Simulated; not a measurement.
**InH₃+ (doublet): correlated methods under varied settings at angle H3–In1–H4 = 174.7°**

What do other methods and options give for InH₃+ (doublet) at this geometry, and how long do they take?

Method: the settings change from run to run; program: unnamed code, Gaussian basis.

32 further runs of the same task are left out: 16 for a known fault of the program, 2 for a mislabelled method, 11 that didn't finish, 3 set aside as unsound or not needed.

### 1 The geometry

The geometry derives from a PBE0/def2-TZVP stationary point (not a proven minimum). One angle is set to the value named; bond lengths are kept. No spin-orbit coupling is included. Elements past krypton take def2 core potentials.

4 atoms, charge 1, spin multiplicity 2.

Atoms are counted from 1 here; the program's logs count them from 0.

Bond lengths: In1–H3 1.669 Å, In1–H4 1.668 Å. Angles: H3–In1–H4 174.7°.

Geometry (Å):

```
atom   x (Å)    y (Å)    z (Å)
 In1  0.0000  -0.0188   0.0006
  H2  0.0000   2.3330  -0.0684
  H3  0.0000  -0.1443  -1.6632
  H4  0.0000  -0.0483   1.6687
```

### 2 MRCISD+Q(3,6)/def2-SVP

Input file in.yaml:

```yaml
crystal:
  periodic: [false, false, false]
  atoms:
    - {symbol: In, position_ang: [0.000000, -0.018790, 0.000553]}
    - {symbol: H, position_ang: [0.000000, 2.333049, -0.068435]}
    - {symbol: H, position_ang: [0.000000, -0.144290, -1.663229]}
    - {symbol: H, position_ang: [0.000000, -0.048336, 1.668675]}
basis:
  gaussian: {orbitals: def2-SVP, fitting: {mean_field: def2-universal-jkfit}}
total_charge: 1
magnetization: {spin_polarized: false, initial_magnetization: 1}
correlation: {method: fic_mrcisd_q, electrons: outside_noble_gas, active_space: {window: {electrons: 3, orbitals: 6}, states: [{multiplicity: 2, weights: [1, 1, 0.5]}]}}
```

Started as:

```bash
$ dft run in.yaml --threads 1 --pin off --events-out ev --progress --plain --max-ram 2393MiB
```

The program printed (excerpt; [...] marks lines left out):

```text
Functional definition: HF
  name "HF"
  cite "Fock, Z. Phys. 61, 126 (1930) doi:10.1007/BF01340294"
  parent pbe
[...]
272 factors; integrals over basis functions are off by at most 5.3e-1 eV
[...]
mean field -5186.17440717 eV, -190.5883941483 hartree, gradient 3.7e-7 eV, S^2 0.750000; 0 other end points of the search recorded, 0 dependent functions left out
reference -5186.17440717 eV, -190.5883941483 hartree; 12, 11 occupied and 29, 30 virtual orbitals, 272 factors
state -5186.66231617 eV, -190.6063244734 hartree
state -5181.92934229 eV, -190.4323908912 hartree
state -5180.04757144 eV, -190.3632370882 hartree
contracted CI cycle   1: correlation 0.00000000 eV, 0.0000000000 hartree, residual 7.87e0 eV
contracted CI cycle   2: correlation -1.14758210 eV, -0.0421728644 hartree, residual 2.00e0 eV
contracted CI cycle   3: correlation -1.22442032 eV, -0.0449966168 hartree, residual 8.16e-1 eV
contracted CI cycle   4: correlation -1.23609646 eV, -0.0454257069 hartree, residual 2.90e-1 eV
contracted CI cycle   5: correlation -1.23770248 eV, -0.0454847273 hartree, residual 1.07e-1 eV
contracted CI cycle   6: correlation -1.23793328 eV, -0.0454932088 hartree, residual 3.76e-2 eV
contracted CI cycle   7: correlation -1.23796036 eV, -0.0454942040 hartree, residual 1.40e-2 eV
contracted CI cycle   8: correlation -1.23796370 eV, -0.0454943269 hartree, residual 4.77e-3 eV
[...]
contracted CI cycle  11: correlation -1.76821264 eV, -0.0649806159 hartree, residual 2.25e-3 eV
contracted CI cycle  12: correlation -1.76821275 eV, -0.0649806201 hartree, residual 9.65e-4 eV
contracted CI cycle  13: correlation -1.76821277 eV, -0.0649806208 hartree, residual 4.03e-4 eV
state -5181.92934229 eV, -190.4323908912 hartree; corrected -5184.05367900 eV, -190.5104588255 hartree
contracted CI cycle   1: correlation 0.00000000 eV, 0.0000000000 hartree, residual 7.21e0 eV
contracted CI cycle   2: correlation -1.26491563 eV, -0.0464847922 hartree, residual 2.17e0 eV
contracted CI cycle   3: correlation -1.40260940 eV, -0.0515449446 hartree, residual 1.17e0 eV
contracted CI cycle   4: correlation -1.44351915 eV, -0.0530483503 hartree, residual 5.54e-1 eV
contracted CI cycle   5: correlation -1.45458815 eV, -0.0534551285 hartree, residual 2.96e-1 eV
contracted CI cycle   6: correlation -1.45830141 eV, -0.0535915882 hartree, residual 2.16e-1 eV
contracted CI cycle   7: correlation -1.45973611 eV, -0.0536443125 hartree, residual 1.20e-1 eV
contracted CI cycle   8: correlation -1.46005396 eV, -0.0536559934 hartree, residual 4.97e-2 eV
contracted CI cycle   9: correlation -1.46010717 eV, -0.0536579489 hartree, residual 1.79e-2 eV
contracted CI cycle  10: correlation -1.46011293 eV, -0.0536581606 hartree, residual 6.39e-3 eV
contracted CI cycle  11: correlation -1.46011374 eV, -0.0536581901 hartree, residual 2.30e-3 eV
contracted CI cycle  12: correlation -1.46011385 eV, -0.0536581942 hartree, residual 8.84e-4 eV
state -5180.04757144 eV, -190.3632370882 hartree; corrected -5181.63823493 eV, -190.4216928932 hartree
Total energy: -5185.12629567 eV, -190.5498767611 hartree
```

Run time: 1.9 s. Hardware: 1 thread of Arm Neoverse V2, shared host.

From the report: 55 determinants; active occupations (of the averaged states) 1.42, 1.26, 0.20, 0.10, 0.03, 0.00.

### 3 BCCD(T) on ROHF/def2-SVP

Input file in.yaml:

```yaml
crystal:
  periodic: [false, false, false]
  atoms:
    - {symbol: In, position_ang: [0.000000, -0.018790, 0.000553]}
    - {symbol: H, position_ang: [0.000000, 2.333049, -0.068435]}
    - {symbol: H, position_ang: [0.000000, -0.144290, -1.663229]}
    - {symbol: H, position_ang: [0.000000, -0.048336, 1.668675]}
basis:
  gaussian: {orbitals: def2-SVP}
total_charge: 1
magnetization: {spin_polarized: false, initial_magnetization: 1}
correlation: {method: bccd_t, electrons: all}
scf: {omitted_lower_state_checks: [cluster_reference]}
```

Same command.

The program printed (excerpt; [...] marks lines left out):

```text
Functional definition: HF
  name "HF"
  cite "Fock, Z. Phys. 61, 126 (1930) doi:10.1007/BF01340294"
  parent pbe
[...]
492 factors; integrals over basis functions are off by at most 6.8e-4 eV
[...]
mean field -5186.17482407 eV, -190.5884094689 hartree, gradient 2.7e-6 eV, S^2 0.750000; 0 other end points of the search recorded, 0 dependent functions left out
reference -5186.17482407 eV, -190.5884094689 hartree; 12, 11 occupied and 29, 30 virtual orbitals, 492 factors
second order -2.47723775 eV of doubles, -0.00548673 eV of singles
cycle   1  -2.77816427 eV  change   -3.0e-1 eV  update   5.6e-2
[...]
cycle  10  -2.95858222 eV  change   -2.4e-6 eV  update   5.5e-6
perturbative correction -0.08155444 eV, -0.0029970705 hartree
Total energy: -5189.21496073 eV, -190.7001324306 hartree
Checks for a lower state left out: cluster_reference
```

Run time: 1.9 s. Hardware: 1 thread of Arm Neoverse V2, shared host.

From the report: correlation -3.0401 eV; largest double amplitude 0.07.

### 4 CCSDT on ROHF/def2-SVP

in.yaml: that of step 3 with these lines changed.

```diff
@@ -8,6 +8,5 @@
 basis:
-  gaussian: {orbitals: def2-SVP}
+  gaussian: {orbitals: def2-SVP, fitting: {mean_field: def2-universal-jkfit}}
 total_charge: 1
 magnetization: {spin_polarized: false, initial_magnetization: 1}
-correlation: {method: bccd_t, electrons: all}
-scf: {omitted_lower_state_checks: [cluster_reference]}
+correlation: {method: ccsdt, electrons: outside_noble_gas, diis_vectors: 2}
```

Same command.

The program printed (excerpt; [...] marks lines left out):

```text
Functional definition: HF
  name "HF"
  cite "Fock, Z. Phys. 61, 126 (1930) doi:10.1007/BF01340294"
  parent pbe
[...]
272 factors; integrals over basis functions are off by at most 5.3e-1 eV
[...]
mean field -5186.17440717 eV, -190.5883941483 hartree, gradient 3.7e-7 eV, S^2 0.750000; 0 other end points of the search recorded, 0 dependent functions left out
[...]
9 core orbitals not correlated: weight in the atoms' cores, before any rotation towards them, 0.992 or more for the frozen orbitals, at most 0.005 for the correlated occupied ones
reference -5186.17440717 eV, -190.5883941483 hartree; 3, 2 occupied and 29, 30 virtual orbitals, 272 factors
second order -1.28406740 eV of doubles, -0.00506233 eV of singles
cycle   1  -1.58619313 eV  change   -3.0e-1 eV  update   4.8e-2
[...]
cycle  20  -1.76259500 eV  change   -2.9e-7 eV  update   3.6e-7
Total energy: -5187.93700218 eV, -190.6531683200 hartree
```

It took 1.3 s on 1 thread of Arm Neoverse V2, shared host.

From the report: correlation -1.7626 eV; T1 0.017; largest double amplitude 0.08.

### 5 MRCISD+Q(5,5)/def2-SVP

in.yaml: that of step 4 with these lines changed.

```diff
@@ -8,5 +8,5 @@
 basis:
-  gaussian: {orbitals: def2-SVP, fitting: {mean_field: def2-universal-jkfit}}
+  gaussian: {orbitals: def2-SVP}
 total_charge: 1
 magnetization: {spin_polarized: false, initial_magnetization: 1}
-correlation: {method: ccsdt, electrons: outside_noble_gas, diis_vectors: 2}
+correlation: {method: fic_mrcisd_q, electrons: outside_noble_gas, active_space: {window: {electrons: 5, orbitals: 5}}}
```

The command is unchanged.

The program printed (excerpt; [...] marks lines left out):

```text
Functional definition: HF
  name "HF"
  cite "Fock, Z. Phys. 61, 126 (1930) doi:10.1007/BF01340294"
  parent pbe
[...]
492 factors; integrals over basis functions are off by at most 6.8e-4 eV
[...]
mean field -5186.17482407 eV, -190.5884094689 hartree, gradient 2.7e-6 eV, S^2 0.750000; 0 other end points of the search recorded, 0 dependent functions left out
reference -5186.17482407 eV, -190.5884094689 hartree; 12, 11 occupied and 29, 30 virtual orbitals, 492 factors
state -5187.06479474 eV, -190.6211152878 hartree
contracted CI cycle   1: correlation 0.00000000 eV, 0.0000000000 hartree, residual 6.93e0 eV
contracted CI cycle   2: correlation -0.83530069 eV, -0.0306967343 hartree, residual 1.34e0 eV
contracted CI cycle   3: correlation -0.86665366 eV, -0.0318489345 hartree, residual 3.53e-1 eV
contracted CI cycle   4: correlation -0.86882831 eV, -0.0319288516 hartree, residual 7.67e-2 eV
contracted CI cycle   5: correlation -0.86893564 eV, -0.0319327957 hartree, residual 2.37e-2 eV
contracted CI cycle   6: correlation -0.86894536 eV, -0.0319331531 hartree, residual 5.71e-3 eV
contracted CI cycle   7: correlation -0.86894605 eV, -0.0319331784 hartree, residual 1.75e-3 eV
contracted CI cycle   8: correlation -0.86894612 eV, -0.0319331808 hartree, residual 5.09e-4 eV
state -5187.06479474 eV, -190.6211152878 hartree; corrected -5187.95270286 eV, -190.6537453096 hartree
Total energy: -5187.95270286 eV, -190.6537453096 hartree
```

Run time: 0.96 s. Hardware: 1 thread of Arm Neoverse V2, shared host.

From the report: 100 determinants; active occupations 1.98, 1.95, 1.00, 0.05, 0.02.

### 6 CASCI(5,7)/def2-SVP

in.yaml: that of step 5 with these lines changed.

```diff
@@ -11,2 +11,4 @@
 magnetization: {spin_polarized: false, initial_magnetization: 1}
-correlation: {method: fic_mrcisd_q, electrons: outside_noble_gas, active_space: {window: {electrons: 5, orbitals: 5}}}
+correlation: {active_space: {window: {electrons: 5, orbitals: 7}, fixed_orbitals: true, states: [{multiplicity: 2, weights: [1, 0.5, 1, 1]}], root: 3}}
+scf: {lower_state_search: light}
+output: {forces: true}
```

Launched as before.

The program printed (excerpt; [...] marks lines left out):

```text
Functional definition: HF
  name "HF"
  cite "Fock, Z. Phys. 61, 126 (1930) doi:10.1007/BF01340294"
  parent pbe
[...]
871 factors; integrals over basis functions are off by at most 2.3e-7 eV
[...]
mean field -5186.17489984 eV, -190.5884122536 hartree, gradient 2.9e-6 eV, S^2 0.750000; 0 other end points of the search recorded, 0 dependent functions left out
reference -5186.17489984 eV, -190.5884122536 hartree; 12, 11 occupied and 29, 30 virtual orbitals, 871 factors
state -5186.47923698 eV, -190.5995964371 hartree
state -5181.45689334 eV, -190.4150287126 hartree
state -5179.98725310 eV, -190.3610204299 hartree
state -5179.89158622 eV, -190.3575047369 hartree
[...]
Total energy: -5179.89158622 eV, -190.3575047369 hartree
Atom 0 at     0.000000    -0.018790     0.000553 Å, force    -0.000000    -0.053615     0.006991 eV/Å
Atom 1 at     0.000000     2.333049    -0.068435 Å, force     0.000000     0.490343    -0.015513 eV/Å
Atom 2 at     0.000000    -0.144290    -1.663229 Å, force     0.000000    -0.281905    -2.226842 eV/Å
Atom 3 at     0.000000    -0.048336     1.668675 Å, force    -0.000000    -0.154822     2.235364 eV/Å
Dipole moment:     0.000000     0.134039    -0.005110 e Å
```

It took 0.99 s on 1 thread of Arm Neoverse V2, shared host.

From the report: 390 determinants; active occupations (of the averaged states) 1.95, 1.28, 1.09, 0.57, 0.07, 0.04, 0.00.

### 7 CISDT/def2-SVP

Input file in.yaml:

```yaml
crystal:
  periodic: [false, false, false]
  atoms:
    - {symbol: In, position_ang: [0.000000, -0.018790, 0.000553]}
    - {symbol: H, position_ang: [0.000000, 2.333049, -0.068435]}
    - {symbol: H, position_ang: [0.000000, -0.144290, -1.663229]}
    - {symbol: H, position_ang: [0.000000, -0.048336, 1.668675]}
basis:
  gaussian: {orbitals: def2-SVP, point_charges: [{charge: 1.00, position_ang: [4.808, 0.081, 0.228]}]}
total_charge: 1
magnetization: {spin_polarized: false, initial_magnetization: 1}
correlation: {active_space: {ras: {orbitals: [2, 1, 29], electrons: 5, max_holes: 3, max_particles: 3}, fixed_orbitals: true}}
accuracy: high
output: {forces: true}
```

Launched as before.

The program printed (excerpt; [...] marks lines left out):

```text
Functional definition: HF
  name "HF"
  cite "Fock, Z. Phys. 61, 126 (1930) doi:10.1007/BF01340294"
  parent pbe
[...]
965 factors; integrals over basis functions are off by at most 3.1e-9 eV
[...]
mean field -5183.18864438 eV, -190.4786693895 hartree, gradient 2.0e-8 eV, S^2 0.750000; 0 other end points of the search recorded, 0 dependent functions left out
reference -5183.18864438 eV, -190.4786693895 hartree; 12, 11 occupied and 29, 30 virtual orbitals, 965 factors
state -5184.91967896 eV, -190.5422837371 hartree
[...]
Total energy: -5184.91967896 eV, -190.5422837371 hartree
Atom 0 at     0.000000    -0.018790     0.000553 Å, force    -0.824477    -0.080003    -0.039661 eV/Å
Atom 1 at     0.000000     2.333049    -0.068435 Å, force    -0.026957     0.134667    -0.005265 eV/Å
Atom 2 at     0.000000    -0.144290    -1.663229 Å, force     0.117798    -0.039022    -0.473927 eV/Å
Atom 3 at     0.000000    -0.048336     1.668675 Å, force     0.128192    -0.011159     0.486112 eV/Å
Dipole moment:    -0.125728     0.154026    -0.012065 e Å
```

Wall time 3.5 s (1 thread of Arm Neoverse V2, shared host).

From the report: 152,456 determinants.

### 8 CCSD on UHF/def2-SVP

Input file in.yaml:

```yaml
crystal:
  periodic: [false, false, false]
  atoms:
    - {symbol: In, position_ang: [0.000000, -0.018790, 0.000553]}
    - {symbol: H, position_ang: [0.000000, 2.333049, -0.068435]}
    - {symbol: H, position_ang: [0.000000, -0.144290, -1.663229]}
    - {symbol: H, position_ang: [0.000000, -0.048336, 1.668675]}
basis:
  gaussian: {orbitals: def2-SVP}
total_charge: 1
magnetization: {spin_polarized: true, initial_magnetization: 1}
correlation: {method: ccsd, electrons: outside_noble_gas}
accuracy: high
scf: {lower_state_search: off}
```

The command is unchanged.

The program printed (excerpt; [...] marks lines left out):

```text
Functional definition: HF
  name "HF"
  cite "Fock, Z. Phys. 61, 126 (1930) doi:10.1007/BF01340294"
  parent pbe
[...]
965 factors; integrals over basis functions are off by at most 3.1e-9 eV
[...]
mean field -5186.18432210 eV, -190.5887585151 hartree, gradient 2.8e-8 eV, S^2 0.751663; 0 other end points of the search recorded, 0 dependent functions left out
9 core orbitals not correlated: weight in the atoms' cores, before any rotation towards them, 0.992 or more for the frozen orbitals, at most 0.005 for the correlated occupied ones
reference -5186.18432210 eV, -190.5887585151 hartree; 3, 2 occupied and 29, 30 virtual orbitals, 965 factors
second order -1.28694403 eV of doubles, -0.00000000 eV of singles
cycle   1  -1.58124562 eV  change   -2.9e-1 eV  update   4.6e-2
[...]
cycle  23  -1.72775911 eV  change  -4.5e-11 eV  update  2.4e-10
Total energy: -5187.91208121 eV, -190.6522524914 hartree
Checks for a lower state left out: stability, starts, cluster_reference, orbital_swaps, neighbouring_geometries, increment
```

It took 1 s on 1 thread of Arm Neoverse V2, shared host.

From the report: ⟨S²⟩ of the determinant 0.752 (pure doublet: 0.75); correlation -1.7278 eV; T1 0.013; largest double amplitude 0.07.

### 9 MP2 on ROHF/def2-SVP

Input file in.yaml:

```yaml
crystal:
  periodic: [false, false, false]
  atoms:
    - {symbol: In, position_ang: [0.000000, -0.018790, 0.000553]}
    - {symbol: H, position_ang: [0.000000, 2.333049, -0.068435]}
    - {symbol: H, position_ang: [0.000000, -0.144290, -1.663229]}
    - {symbol: H, position_ang: [0.000000, -0.048336, 1.668675]}
basis:
  gaussian: {orbitals: def2-SVP, point_charges: [{charge: 0.50, position_ang: [3.996, 0.997, 0.876]}]}
total_charge: 1
magnetization: {spin_polarized: false, initial_magnetization: 1}
correlation: {method: mp2, electrons: valence}
```

The command is unchanged.

The program printed:

```text
Functional definition: HF
  name "HF"
  cite "Fock, Z. Phys. 61, 126 (1930) doi:10.1007/BF01340294"
  parent pbe
  exchange = exact_x
  correlation = 0
492 factors; integrals over basis functions are off by at most 6.8e-4 eV
mean field evaluation 1: about -5183.5328 eV, gradient 8.2e0 eV
mean field evaluation 2: about -5183.5490 eV, gradient 8.2e0 eV
mean field evaluation 4: about -5184.4487 eV, gradient 4.4e-1 eV
mean field evaluation 8: about -5184.4500 eV, gradient 2.2e-2 eV
mean field -5184.44997925 eV, -190.5250225909 hartree, gradient 2.9e-6 eV, S^2 0.750000; 0 other end points of the search recorded, 0 dependent functions left out
mean field evaluation 16: about -5184.3095 eV, gradient 2.7e0 eV
4 core orbitals not correlated: weight in the atoms' cores, before any rotation towards them, 1.000 or more for the frozen orbitals, at most 0.000 for the correlated occupied ones
reference -5184.44997925 eV, -190.5250225909 hartree; 8, 7 occupied and 29, 30 virtual orbitals, 492 factors
second order -2.05247951 eV of doubles, -0.00567783 eV of singles
Total energy: -5186.50813658 eV, -190.6006584779 hartree
```

Wall time 0.36 s (1 thread of Arm Neoverse V2, shared host).

### 10 MRCISD+Q(3,4)/def2-mTZVP

in.yaml: that of step 9 with these lines changed.

```diff
@@ -8,5 +8,5 @@
 basis:
-  gaussian: {orbitals: def2-SVP, point_charges: [{charge: 0.50, position_ang: [3.996, 0.997, 0.876]}]}
+  gaussian: {orbitals: def2-mTZVP}
 total_charge: 1
 magnetization: {spin_polarized: false, initial_magnetization: 1}
-correlation: {method: mp2, electrons: valence}
+correlation: {method: fic_mrcisd_q, electrons: outside_noble_gas, active_space: {window: {electrons: 3, orbitals: 4}, states: [{multiplicity: 2, weights: [1, 0.5, 0.5, 0.5]}], root: 1}}
```

Same command.

The program printed (excerpt; [...] marks lines left out):

```text
Functional definition: HF
  name "HF"
  cite "Fock, Z. Phys. 61, 126 (1930) doi:10.1007/BF01340294"
  parent pbe
[...]
941 factors; integrals over basis functions are off by at most 2.1e-7 eV
[...]
mean field -5186.20977850 eV, -190.5896940205 hartree, gradient 9.9e-6 eV, S^2 0.750000; 0 other end points of the search recorded, 0 dependent functions left out
reference -5186.20977850 eV, -190.5896940205 hartree; 12, 11 occupied and 33, 34 virtual orbitals, 941 factors
state -5186.39129034 eV, -190.5963644578 hartree
state -5181.12772178 eV, -190.4029318810 hartree
state -5179.97434847 eV, -190.3605461937 hartree
state -5179.51107781 eV, -190.3435213106 hartree
contracted CI cycle   1: correlation 0.00000000 eV, 0.0000000000 hartree, residual 7.40e0 eV
contracted CI cycle   2: correlation -1.17159458 eV, -0.0430553067 hartree, residual 1.88e0 eV
[...]
contracted CI cycle   5: correlation -1.98030125 eV, -0.0727747285 hartree, residual 3.02e-1 eV
contracted CI cycle   6: correlation -1.98329106 eV, -0.0728846021 hartree, residual 1.47e-1 eV
contracted CI cycle   7: correlation -1.98387687 eV, -0.0729061301 hartree, residual 6.93e-2 eV
contracted CI cycle   8: correlation -1.98403677 eV, -0.0729120065 hartree, residual 3.75e-2 eV
contracted CI cycle   9: correlation -1.98408255 eV, -0.0729136888 hartree, residual 1.66e-2 eV
contracted CI cycle  10: correlation -1.98408949 eV, -0.0729139438 hartree, residual 5.48e-3 eV
contracted CI cycle  11: correlation -1.98409012 eV, -0.0729139671 hartree, residual 1.76e-3 eV
contracted CI cycle  12: correlation -1.98409019 eV, -0.0729139696 hartree, residual 5.69e-4 eV
contracted CI cycle  13: correlation -1.98409020 eV, -0.0729139699 hartree, residual 1.72e-4 eV
state -5179.51107781 eV, -190.3435213106 hartree; corrected -5181.95137143 eV, -190.4332004474 hartree
Total energy: -5184.01727452 eV, -190.5091209855 hartree
```

Wall time 2.7 s (1 thread of Arm Neoverse V2, shared host).

From the report: 12 determinants; active occupations (of the averaged states) 1.41, 1.09, 0.40, 0.10.

### 11 The runs in one table

Where basis and cores are those of an earlier FCI/def2-SVP run (-5187.9387 eV), and the state is the same kind, the miss against it is given.

```
                                                  level         correlated  functions  energy (eV)  from FCI (meV)    time
        MRCISD+Q(3,6)/def2-SVP (mean of several states)  outside noble gas         41   -5185.1263                   1.9 s
                               BCCD(T) on ROHF/def2-SVP                all         41   -5189.2150                   1.9 s
                                 CCSDT on ROHF/def2-SVP  outside noble gas         41   -5187.9370             1.7   1.3 s
                                 MRCISD+Q(5,5)/def2-SVP  outside noble gas         41   -5187.9527           -14.0  0.96 s
     CASCI(5,7)/def2-SVP (excited root 3 of an average)                            41   -5179.8916                  0.99 s
                 CISDT/def2-SVP (beside a point charge)  outside noble gas         41   -5184.9197                   3.5 s
                                   CCSD on UHF/def2-SVP  outside noble gas         41   -5187.9121            26.6     1 s
           MP2 on ROHF/def2-SVP (beside a point charge)            valence         41   -5186.5081                  0.36 s
MRCISD+Q(3,4)/def2-mTZVP (excited root 1 of an average)  outside noble gas         45   -5184.0173                   2.7 s
```

### 12 Summary of results

```
quantity                                                 value
    runs                                                     9
quickest  MP2 on ROHF/def2-SVP (beside a point charge), 0.36 s
 slowest         CISDT/def2-SVP (beside a point charge), 3.5 s
```

In words: Total energies in different bases, with other cores or another treatment of relativity can't be set against each other. CISDT/def2-SVP (beside a point charge) took 10 times as long as MP2 on ROHF/def2-SVP (beside a point charge); the jobs differ in more than the method. Among the correlated runs with a miss given, it spans -14 to +27 meV.
